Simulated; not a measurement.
# Se²⁺ in [Ar] 3d10 4s2 4p2: an all-electron calculation

Aim: the levels, the sizes of the orbitals and the parts of the energy of the selenium ion Se2+.

Program: a radial shooting solver on a logarithmic mesh, Libxc functionals. Level of theory: scalar-relativistic Kohn-Sham, PBE, spin-unpolarised, spherical densities, finite nucleus. These are calculated values, not measurements, unless marked.

## (1) What is computed

```
element            : selenium (Z = 34)
charge             : +2
electrons          : 32
configuration      : [Ar] 3d10 4s2 4p2
nuclear rms radius : 4.14 fm
```

Outer shells as boxes (Hund's rule):

Se²⁺
```
[Ar] core
3d [↑↓][↑↓][↑↓][↑↓][↑↓]
4s [↑↓]
4p [↑ ][↑ ][  ]
```

## (2) The calculation

Settings of this run:

```text
Z 34
configuration [Ar] 3d10 4s2 4p2
relativity scalar-relativistic
functional pbe,pbe
spin unpolarised
nucleus finite rms 4.14 fm
c 137.035999084
```

Q: Predict the outcome of this run.

As calculated:

| quantity | value |
| --- | --- |
| total energy | -2428.79953 hartree |
| exchange-correlation share of it | 3.59 % |
| −T/E | 1.0204 |
| highest occupied level | 4p, -25.464 eV |
| most extended occupied level | 4p, <r> = 1.99 bohr |
| radius at density 0.001 e/bohr³ | 3.58 bohr |
| maxima of the radial density | 3 |
| ionisation energy, NIST | 31.70 (exp.) eV |

What this shows: 4 principal shells are occupied and 3 maxima appear in the radial density; where shells overlap, one shows as a shoulder or not at all. −T/E is 1.020: with relativity the kinetic term as defined here no longer equals −E. Minus the highest eigenvalue, 25.464 eV, is 80 % of the tabulated ionisation energy (31.70 eV); the potential of a semilocal functional falls off too fast, so its top eigenvalue is too shallow. Spin polarisation and multiplet splitting are left out.

**Sources of the measured values.**

From NIST: ionisation energy of Se²⁺ 31.697 ± 0.019 eV.

Time and hardware: the run behind this needed 0.13 s of wall time on one thread (processor not recorded).
